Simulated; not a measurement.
**LuBPd3 (Pm-3m): cell relaxations under several functionals, by script**

Wanted for LuBPd3 (Pm-3m): cell relaxations under several functionals.

All numbers are computed with the Python package of the program. The levels of theory stand in the script.

### 1 The system

The structure is cubic, space group Pm-3m (No. 221). Conventional cell: a = 4.090 Å, b = 4.090 Å, c = 4.090 Å, α = 90.00°, β = 90.00°, γ = 90.00°. Lu (site symmetry m-3m) is surrounded by 12 Pd at 2.89 Å. Around B (site symmetry m-3m) lie 6 Pd at 2.04 Å. Around Pd (site symmetry 4/mmm) lie 2 B at 2.04 Å.

No structure file is read: the coordinates are typed or built in the script.

### 2 The code

lubpd3_lattice.py

```python
"""How the lattice of LuBPd3 depends on the functional."""

import dft as az
import numpy as np

def edges_and_angles(cell):
    cell = np.asarray(cell)
    a, b, c = np.linalg.norm(cell, axis=1)
    cosines = cell[1] @ cell[2] / (b * c), cell[0] @ cell[2] / (a * c), cell[0] @ cell[1] / (a * b)
    return (a, b, c, *np.degrees(np.arccos(cosines)))

xtal = (
    az.Lattice.cubic(4.09)
    .space_group(221)
    .atom("Lu", [0.0, 0.0, 0.0])
    .atom("B", [0.5, 0.5, 0.5])
    .atom("Pd", [0.0, 0.5, 0.5])
)

base = xtal.calculation()
base = base.occupations(az.OccupationsMethod.METHFESSEL_PAXTON, width=0.1)
base = base.kpoints(5, center="gamma")
base = base.basis(18 * az.Ha).relax(cell=True, force_tolerance=0.01)

levels = [("lda", "none"), ("pbesol", "d3bj"), ("pbesol", "none")]
print("level            a       b       c    alpha   beta  gamma  V/atom  steps")
for name, dispersion in levels:
    seen = []
    run = base.functional(name, dispersion=dispersion).session().plan()
    done = run.execute(on_event=lambda e: seen.append(e) if e["event"] == "relax_step" else None)
    cell = done.lattice.cell_ang
    label = name if dispersion == "none" else f"{name}+{dispersion}"
    print("{:13s} {:7.4f} {:7.4f} {:7.4f} {:6.2f} {:6.2f} {:6.2f}".format(label, *edges_and_angles(cell)), f"{abs(np.linalg.det(cell)) / len(done.lattice.sites):7.3f} {len(seen):5d}")
```

### 3 What the engine is handed

The engine receives this input (first run):

```yaml
crystal:
  lattice:
    bravais: cubic
    a: 4.09
  space_group: 221
  atoms:
    - { symbol: Lu, position: [0.0, 0.0, 0.0] }
    - { symbol: B, position: [0.5, 0.5, 0.5] }
    - { symbol: Pd, position: [0.0, 0.5, 0.5] }
basis:
  ecutwfc: 489.804952427784
kpoints:
  mp_grid:
    grid: [5, 5, 5]
    shift: [0.0, 0.0, 0.0]
hamiltonian:
  xc: lda
  dispersion: none
scf:
  occupations:
    method: methfessel_paxton
    width: 0.1
relax:
  f_tol: 0.01
  cell: {}
```

### 4 Running it

Run with:

```sh
python lubpd3_lattice.py
```

What it wrote:

```text
level            a       b       c    alpha   beta  gamma  V/atom  steps
lda            4.1874  4.1874  4.1874  90.00  90.00  90.00  14.685     5
pbesol+d3bj    4.1827  4.1827  4.1827  90.00  90.00  90.00  14.635     5
pbesol         4.2267  4.2267  4.2267  90.00  90.00  90.00  15.102     5
```

Wall time 48 s (1 thread of Arm Neoverse V1, shared host); peak memory 0.48 GiB.

### 5 Inputs of later runs

The engine's inputs for the other runs:

Run 2, against run 1:

```diff
@@ -17,2 +17,2 @@
-  xc: lda
-  dispersion: none
+  xc: pbesol
+  dispersion: d3bj
```

Run 3, against run 1:

```diff
@@ -17 +17 @@
-  xc: lda
+  xc: pbesol
```

### 6 Run by run

From the records of these 3 runs:

| run | functional | dispersion | energy (eV/atom) | final volume (Å³/atom) | pressure (GPa) | SCF cycles in all | CPU time (s) |
| --- | --- | --- | --- | --- | --- | --- | --- |
| 1 | lda | none | -7035.9356 | 14.68 | 0.03 | 38 | 15 |
| 2 | pbesol | d3bj | -7097.9462 | 14.64 | 0.03 | 38 | 15 |
| 3 | pbesol | none | -7097.4513 | 15.10 | 0.01 | 39 | 16 |

Energies are free energies F = E - TS of the smeared occupations. Totals under unlike functionals or potentials can't be compared directly.

### 7 How the relaxation of run 1 went

The steps of the relaxation:

| step | E - E(step 1) (eV/cell) | largest force component (eV/Å) | pressure (GPa) | volume (Å³) |
| --- | --- | --- | --- | --- |
| 1 | 0.0000 | 0.0000 | 15.12 | 68.42 |
| 2 | -0.2029 | 0.0000 | -3.57 | 74.96 |
| 3 | -0.2202 | 0.0000 | -0.46 | 73.62 |
| 4 | -0.2205 | 0.0000 | 0.02 | 73.42 |
| 5 | -0.2215 | 0.0000 | 0.03 | 73.42 |

Step 1 is the start. Step 5 repeats the geometry before it on a plane-wave basis chosen anew for that cell, so its energy need not be comparable with the rows above.

|  | before | after | change |
| --- | --- | --- | --- |
| a (Å) | 4.090 | 4.187 | +2.4 % |
| b (Å) | 4.090 | 4.187 | +2.4 % |
| c (Å) | 4.090 | 4.187 | +2.4 % |
| volume (Å³/atom) | 13.68 | 14.68 | +7.3 % |
| shortest distance (Å) | 2.045 | 2.094 | +2.4 % |
| space group (0.01 Å) | Pm-3m | Pm-3m | same |

The run keeps the 48 symmetry operations of the start, so it could not have lowered the symmetry.

### 8 The relaxation of run 3, step by step

Relaxation path:

| step | energy from step 1 (eV/cell) | largest force component (eV/Å) | pressure (GPa) | volume (Å³) |
| --- | --- | --- | --- | --- |
| 1 | 0.0000 | 0.0000 | 20.73 | 68.42 |
| 2 | -0.3894 | 0.0000 | -4.10 | 77.50 |
| 3 | -0.4152 | 0.0000 | -0.73 | 75.84 |
| 4 | -0.4161 | 0.0000 | -0.02 | 75.51 |
| 5 | -0.4183 | 0.0000 | 0.01 | 75.51 |

Step 1 is the start. Step 5 repeats the geometry before it on a plane-wave basis chosen anew for that cell, so its energy need not be comparable with the rows above.

|  | before | after | change |
| --- | --- | --- | --- |
| a (Å) | 4.090 | 4.227 | +3.3 % |
| b (Å) | 4.090 | 4.227 | +3.3 % |
| c (Å) | 4.090 | 4.227 | +3.3 % |
| volume (Å³/atom) | 13.68 | 15.10 | +10.4 % |
| shortest distance (Å) | 2.045 | 2.113 | +3.3 % |
| space group (0.01 Å) | Pm-3m | Pm-3m | same |

The run keeps the 48 symmetry operations of the start, so it could not have lowered the symmetry.

### 9 What came out

```
      quantity                                          value
 runs compared                                              3
relaxed volume  14.64 (pbesol d3bj) to 15.10 Å³/atom (pbesol)
```

**Reading.** From smallest to largest: PBEsol+D3BJ (14.64 Å³ an atom, +7.0 % against the start), LDA (14.68 Å³ an atom, +7.3 % against the start) and PBEsol (15.10 Å³ an atom, +10.4 % against the start). The spread is 3.2 % in volume. In run 1, the volume grew by 7.3 % over 3 moves, and the space group stayed Pm-3m. In run 3, the volume grew by 10.4 % over 3 moves, and the space group stayed Pm-3m. What to keep in mind:
- No spin polarisation was allowed.
- Forces vanish by symmetry, so the ions can't move, and the end may be a saddle.
- For a metal this k-point mesh is coarse: on a finer one energies can move by several to tens of meV an atom and pressures by half a GPa or more, differences at one mesh by less.
